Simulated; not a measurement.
# Ge in [Ar] 3d10 4s2 4p2: an all-electron calculation

Aim: the levels, the sizes of the orbitals and the parts of the energy of neutral germanium.

Method: scalar-relativistic Kohn-Sham, BLYP, spin-polarised, spherical densities, point nucleus; open shells are filled with parallel spins first. Code: a radial shooting solver on a logarithmic mesh, Libxc functionals.

## (1) What is computed

```
element       : germanium (Z = 32)
charge        : 0
electrons     : 32
configuration : [Ar] 3d10 4s2 4p2
```

The outer shells:

Ge
```
[Ar] core
3d [↑↓][↑↓][↑↓][↑↓][↑↓]
4s [↑↓]
4p [↑ ][↑ ][  ]
```

## (2) The run

The run's settings:

```text
Z 32
configuration [Ar] 3d10 4s2 4p2 5s0 4d0 5p0 4f0
relativity scalar-relativistic
functional b88,lyp
spin polarised
nucleus point
c 137.035999084
```

**Question.** What will this run give?

**Answer**, as computed:

| quantity | value |
| --- | --- |
| total energy | -2099.25588 hartree |
| exchange-correlation share of it | 3.81 % |
| −T/E | 1.0182 |
| highest occupied level | 4p up, -4.157 eV |
| most extended occupied level | 4p up, <r> = 2.86 bohr |
| radius at density 0.001 e/bohr³ | 4.45 bohr |
| maxima of the radial density | 3 |
| ionisation energy, NIST | 7.899 (exp.) eV |

What this shows: The radial density shows 3 maxima for 4 occupied principal shells; where shells overlap, one shows as a shoulder or not at all. Relativity lifts −T/E to 1.018. Minus the highest eigenvalue, 4.157 eV, is 53 % of the tabulated ionisation energy (7.899 eV); the potential of a semilocal functional falls off too fast, so its top eigenvalue is too shallow. Open shells are spherical and high-spin; term and fine-structure splittings are not resolved.

**Sources of the measured values.**

NIST reports: ionisation energy of Ge 7.89944 eV.

Cost: the run behind this took 0.23 s on one thread (processor not recorded).
